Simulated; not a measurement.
# C₃H₇BO: a spread of methods and bases

How do the results and run time of C₃H₇BO respond when the settings are drawn wide?

Method: the settings change from run to run; program: unnamed code, Gaussian basis.

## Step 1: The geometry

The structure was relaxed beforehand with PBE0-D4 in a triple-zeta def2 set.

12 atoms, charge 0, spin multiplicity 1.

Atoms are counted from 1 here; the program's logs count them from 0.

Bond lengths: B1–C2 1.559 Å, B1–H6 1.194 Å, B1–H7 1.193 Å, C2–C3 1.536 Å, C2–C4 1.478 Å, C2–H8 1.087 Å, C3–H9 1.086 Å, C3–H10 1.132 Å, C3–H11 1.089 Å, C4–O5 1.204 Å, C4–H12 1.110 Å. Angles: C2–B1–H6 119.0°, C2–B1–H7 119.1°, H6–B1–H7 121.9°, B1–C2–C3 77.9°, B1–C2–C4 117.0°, B1–C2–H8 115.8°, C3–C2–C4 114.3°, C3–C2–H8 114.3°, C4–C2–H8 113.1°, C2–C3–H9 112.4°, C2–C3–H10 112.0°, C2–C3–H11 109.8°, H9–C3–H10 104.5°, H9–C3–H11 114.1°, H10–C3–H11 103.6°, C2–C4–O5 125.2°, C2–C4–H12 114.4°, O5–C4–H12 120.4°.

## Step 2: RPA/def2-TZVP

Options: relativity set to scalar, high accuracy, the search for lower states set to off.

in.yaml reads:

```yaml
crystal:
  periodic: [false, false, false]
  atoms:
    - {symbol: B, position_ang: [-0.616601, 0.406727, 1.052452]}
    - {symbol: C, position_ang: [0.430830, 0.461468, -0.100851]}
    - {symbol: C, position_ang: [0.427162, -1.031374, 0.261161]}
    - {symbol: C, position_ang: [-0.077729, 0.759044, -1.456669]}
    - {symbol: O, position_ang: [-0.694574, -0.007578, -2.150489]}
    - {symbol: H, position_ang: [-0.251340, 0.588500, 2.174480]}
    - {symbol: H, position_ang: [-1.768170, 0.248704, 0.782922]}
    - {symbol: H, position_ang: [1.360666, 0.975276, 0.128559]}
    - {symbol: H, position_ang: [1.379795, -1.361763, 0.665020]}
    - {symbol: H, position_ang: [-0.322698, -1.269107, 1.074537]}
    - {symbol: H, position_ang: [0.077889, -1.615975, -0.588579]}
    - {symbol: H, position_ang: [0.131769, 1.790982, -1.808442]}
basis:
  gaussian: {orbitals: def2-TZVP}
hamiltonian: {xc: {name: PBE}, pseudopotentials: {relativity: scalar}}
correlation: {method: rpa}
accuracy: high
scf: {lower_state_search: off}
```

Started as:

```bash
> dft run in.yaml --threads 4 --pin off --events-out ev --progress --plain --max-ram 10444MiB
```

What it wrote:

```text
Functional definition: PBE
  name "PBE"
  cite "Perdew, Burke & Ernzerhof, Phys. Rev. Lett. 77, 3865 (1996) doi:10.1103/PhysRevLett.77.3865"
  parent pbe
  parameter kappa = 0.804
  parameter beta = 0.06672455060314922
  exchange = pbe_x(kappa = kappa, mu = beta*pi^2/3)
  correlation = pbe_c(beta = beta)
these checks for a lower state are left out or cut short: stability, starts, cluster_reference, orbital_swaps, neighbouring_geometries, increment
3668 factors; integrals over basis functions are off by at most 3.8e-9 eV
mean field evaluation 1: about -5932.4221 eV, gradient 7.3e1 eV
mean field evaluation 2: about -5932.4093 eV, gradient 7.3e1 eV
mean field evaluation 4: about -5943.5759 eV, gradient 2.3e1 eV
mean field evaluation 8: about -5944.6639 eV, gradient 1.9e-1 eV
mean field evaluation 16: about -5944.6638 eV, gradient 1.1e-4 eV
mean field -5944.66375762 eV, -218.4623636548 hartree, gradient 1.3e-8 eV, S^2 0.000000; 0 other end points of the search recorded, 0 dependent functions left out
5 core orbitals not correlated: weight in the atoms' cores, before any rotation towards them, 1.000 or more for the frozen orbitals, at most 0.000 for the correlated occupied ones
reference -5913.36981952 eV, -217.3123326413 hartree; 14, 14 occupied and 178, 178 virtual orbitals, 3668 factors
Total energy: -5950.30596399 eV, -218.6697109143 hartree
Relativity: scalar
Checks for a lower state left out: stability, starts, cluster_reference, orbital_swaps, neighbouring_geometries, increment
```

Run time: 16 s. Hardware: 4 threads of Arm Neoverse V1, shared host; peak memory 1.5 GiB.

## Step 3: SVWN5/pcseg-2

Options: a grid of angular degree 47.

in.yaml, as its differences from that of step 2:

```diff
@@ -16,6 +16,4 @@
 basis:
-  gaussian: {orbitals: def2-TZVP}
-hamiltonian: {xc: {name: PBE}, pseudopotentials: {relativity: scalar}}
-correlation: {method: rpa}
-accuracy: high
-scf: {lower_state_search: off}
+  gaussian: {orbitals: pcseg-2, final_grid: {core_spheres: 20, valence_spheres: 16, degree: 47}}
+hamiltonian: {xc: {name: SVWN5}}
+output: {forces: true}
```

The command is unchanged.

What it wrote, cut to the lines that bear on the results:

```text
Functional definition: SVWN5
  name "SVWN5"
  cite "Dirac, Proc. Camb. Phil. Soc. 26, 376 (1930) doi:10.1017/S0305004100016108"
  cite "Slater, Phys. Rev. 81, 385 (1951) doi:10.1103/PhysRev.81.385"
  cite "Vosko, Wilk & Nusair, Can. J. Phys. 58, 1200 (1980) doi:10.1139/p80-159"
[...]
1176 factors; their error is unknown
[...]
mean field -5897.19392113 eV, -216.7178793398 hartree, gradient 1.4e-5 eV, S^2 0.000000; 0 other end points of the search recorded, 0 dependent functions left out
[...]
reference -5897.19397049 eV, -216.7178811538 hartree; 19, 19 occupied and 229, 229 virtual orbitals, 1176 factors
Total energy: -5897.19397049 eV, -216.7178811538 hartree
Atom 0 at    -0.616601     0.406727     1.052452 Å, force     0.343053    -0.298543    -0.282606 eV/Å
Atom 1 at     0.430830     0.461468    -0.100851 Å, force    -0.308248    -0.322520    -0.252463 eV/Å
Atom 2 at     0.427162    -1.031374     0.261161 Å, force    -0.127085     0.785148     0.044682 eV/Å
Atom 3 at    -0.077729     0.759044    -1.456669 Å, force     0.201450    -0.113820     0.594493 eV/Å
Atom 4 at    -0.694574    -0.007578    -2.150489 Å, force    -0.197020    -0.344725    -0.169723 eV/Å
Atom 5 at    -0.251340     0.588500     2.174480 Å, force     0.082845     0.029019     0.161779 eV/Å
Atom 6 at    -1.768170     0.248704     0.782922 Å, force    -0.176581    -0.046240    -0.090867 eV/Å
Atom 7 at     1.360666     0.975276     0.128559 Å, force     0.260503     0.180089     0.079921 eV/Å
Atom 8 at     1.379795    -1.361763     0.665020 Å, force     0.270597    -0.056795     0.142139 eV/Å
Atom 9 at    -0.322698    -1.269107     1.074537 Å, force    -0.231550    -0.038184     0.215926 eV/Å
Atom 10 at     0.077889    -1.615975    -0.588579 Å, force    -0.194600    -0.123119    -0.345696 eV/Å
Atom 11 at     0.131769     1.790982    -1.808442 Å, force     0.076636     0.349689    -0.097586 eV/Å
Dipole moment:     0.456351    -0.035594     0.355817 e Å
```

Wall time 2.3 s (4 threads of Arm Neoverse V1, shared host).

Largest force 0.797 eV/Å, dipole 2.78 D.

## Step 4: MP2/x2c-TZVPPall

Options: finite nuclei, a point charge of -1.00 e beside it.

in.yaml, as its differences from that of step 3:

```diff
@@ -16,4 +16,4 @@
 basis:
-  gaussian: {orbitals: pcseg-2, final_grid: {core_spheres: 20, valence_spheres: 16, degree: 47}}
-hamiltonian: {xc: {name: SVWN5}}
-output: {forces: true}
+  gaussian: {orbitals: x2c-TZVPPall, nuclear_model: gaussian, point_charges: [{charge: -1.00, position_ang: [5.166, -0.769, -0.556]}]}
+hamiltonian: {xc: {name: HF}}
+correlation: {method: mp2}
```

Same command.

What it wrote:

```text
Functional definition: HF
  name "HF"
  cite "Fock, Z. Phys. 61, 126 (1930) doi:10.1007/BF01340294"
  parent pbe
  exchange = exact_x
  correlation = 0
1495 factors; integrals over basis functions are off by at most 1.5e-3 eV
mean field evaluation 1: about -5910.8262 eV, gradient 4.1e1 eV
mean field evaluation 2: about -5911.0653 eV, gradient 4.1e1 eV
mean field evaluation 4: about -5915.1703 eV, gradient 5.5e0 eV
mean field evaluation 8: about -5915.2761 eV, gradient 4.9e-1 eV
mean field evaluation 16: about -5915.2783 eV, gradient 2.0e-6 eV
mean field -5915.27825245 eV, -217.3824662580 hartree, gradient 2.0e-6 eV, S^2 0.000000; 0 other end points of the search recorded, 0 dependent functions left out
5 core orbitals not correlated: weight in the atoms' cores, before any rotation towards them, 1.000 or more for the frozen orbitals, at most 0.000 for the correlated occupied ones
reference -5915.27825245 eV, -217.3824662580 hartree; 14, 14 occupied and 234, 234 virtual orbitals, 1495 factors
second order -23.02799412 eV of doubles, -0.00000000 eV of singles
Total energy: -5938.30624657 eV, -218.2287294330 hartree
Relativity: scalar
```

It took 3.3 s on 4 threads of Arm Neoverse V1, shared host; peak memory 0.65 GiB.

## Step 5: SPW92/6-31G*

in.yaml, as its differences from that of step 4:

```diff
@@ -16,4 +16,3 @@
 basis:
-  gaussian: {orbitals: x2c-TZVPPall, nuclear_model: gaussian, point_charges: [{charge: -1.00, position_ang: [5.166, -0.769, -0.556]}]}
-hamiltonian: {xc: {name: HF}}
-correlation: {method: mp2}
+  gaussian: {orbitals: "6-31G*"}
+hamiltonian: {xc: {name: SPW92}}
```

Launched as before.

What it wrote:

```text
Functional definition: SPW92
  name "SPW92"
  cite "Dirac, Proc. Camb. Phil. Soc. 26, 376 (1930) doi:10.1017/S0305004100016108"
  cite "Slater, Phys. Rev. 81, 385 (1951) doi:10.1103/PhysRev.81.385"
  cite "Perdew & Wang, Phys. Rev. B 45, 13244 (1992) doi:10.1103/PhysRevB.45.13244"
  exchange = slater_x
  correlation = pw_c
1085 factors; their error is unknown
mean field evaluation 1: about -5886.1423 eV, gradient 6.0e1 eV
mean field evaluation 2: about -5869.7981 eV, gradient 1.1e2 eV
mean field evaluation 4: about -5894.3438 eV, gradient 9.7e0 eV
mean field evaluation 8: about -5894.5376 eV, gradient 1.2e-1 eV
mean field evaluation 16: about -5894.4573 eV, gradient 7.7e-4 eV
mean field -5894.45732037 eV, -216.6173111170 hartree, gradient 6.4e-5 eV, S^2 0.000000; 0 other end points of the search recorded, 0 dependent functions left out
reference -5894.45734256 eV, -216.6173119322 hartree; 19, 19 occupied and 70, 70 virtual orbitals, 1085 factors
Total energy: -5894.45734256 eV, -216.6173119322 hartree
```

Wall time 0.45 s (4 threads of Arm Neoverse V1, shared host).

## Step 6: PBE0/cc-pVTZ-DK

Options: charge +1, multiplicity 2, restricted open-shell orbitals, atoms shaken by 0.15 Å, the search for lower states set to light.

in.yaml reads:

```yaml
crystal:
  periodic: [false, false, false]
  atoms:
    - {symbol: B, position_ang: [-0.603943, 0.442456, 0.989388]}
    - {symbol: C, position_ang: [0.350391, 0.250955, -0.058689]}
    - {symbol: C, position_ang: [0.647101, -0.951824, 0.260685]}
    - {symbol: C, position_ang: [-0.318204, 0.695095, -1.391007]}
    - {symbol: O, position_ang: [-0.572309, -0.156285, -2.308678]}
    - {symbol: H, position_ang: [-0.248423, 0.407873, 2.320075]}
    - {symbol: H, position_ang: [-1.678316, 0.111924, 0.565862]}
    - {symbol: H, position_ang: [1.336811, 1.243313, 0.220802]}
    - {symbol: H, position_ang: [1.422038, -1.353226, 0.764612]}
    - {symbol: H, position_ang: [-0.272901, -1.387276, 1.241374]}
    - {symbol: H, position_ang: [0.005011, -1.699356, -0.691798]}
    - {symbol: H, position_ang: [0.371801, 1.824098, -1.757615]}
basis:
  gaussian: {orbitals: cc-pVTZ-DK}
total_charge: 1
magnetization: {spin_polarized: false, initial_magnetization: 1}
hamiltonian: {xc: {name: PBE0}}
scf: {lower_state_search: light}
output: {forces: true}
```

Launched as before.

What it wrote, cut to the lines that bear on the results:

```text
Functional definition: PBE0
  name "PBE0"
  cite "Adamo & Barone, J. Chem. Phys. 110, 6158 (1999) doi:10.1063/1.478522"
  cite "Perdew, Burke & Ernzerhof, Phys. Rev. Lett. 77, 3865 (1996) doi:10.1103/PhysRevLett.77.3865"
  parent pbe
[...]
1322 factors; their error is unknown
[...]
mean field -5928.79673128 eV, -217.8792611920 hartree, gradient 6.4e-6 eV, S^2 0.750000; 7 other end points of the search recorded, 0 dependent functions left out
[...]
reference -5928.79676126 eV, -217.8792622936 hartree; 19, 18 occupied and 229, 230 virtual orbitals, 1322 factors
Total energy: -5928.79676126 eV, -217.8792622936 hartree
Relativity: scalar
Atom 0 at    -0.603943     0.442456     0.989388 Å, force    -3.486911    -1.684860     6.586495 eV/Å
Atom 1 at     0.350391     0.250955    -0.058689 Å, force     4.987699    12.974758    -4.600010 eV/Å
Atom 2 at     0.647101    -0.951824     0.260685 Å, force    -6.186641   -11.158702    -1.050507 eV/Å
Atom 3 at    -0.318204     0.695095    -1.391007 Å, force     3.884213    -2.660368    -5.831804 eV/Å
Atom 4 at    -0.572309    -0.156285    -2.308678 Å, force     0.271550     4.942862     4.820284 eV/Å
Atom 5 at    -0.248423     0.407873     2.320075 Å, force    -0.783870     0.954641    -2.874391 eV/Å
Atom 6 at    -1.678316     0.111924     0.565862 Å, force    -0.366713     0.358712     0.865440 eV/Å
Atom 7 at     1.336811     1.243313     0.220802 Å, force    -2.682831    -2.861047    -1.241638 eV/Å
Atom 8 at     1.422038    -1.353226     0.764612 Å, force     3.125367    -0.936610     1.067160 eV/Å
Atom 9 at    -0.272901    -1.387276     1.241374 Å, force     1.284048     1.155262    -2.039846 eV/Å
Atom 10 at     0.005011    -1.699356    -0.691798 Å, force     2.653779     1.452268     3.306583 eV/Å
Atom 11 at     0.371801     1.824098    -1.757615 Å, force    -2.699689    -2.536916     0.992232 eV/Å
Dipole moment:     0.365535     0.260251     0.118153 e Å
```

It took 19 s on 4 threads of Arm Neoverse V1, shared host; peak memory 0.95 GiB.

Largest force 14.642 eV/Å.

(Part 1 of 2 ends here.)
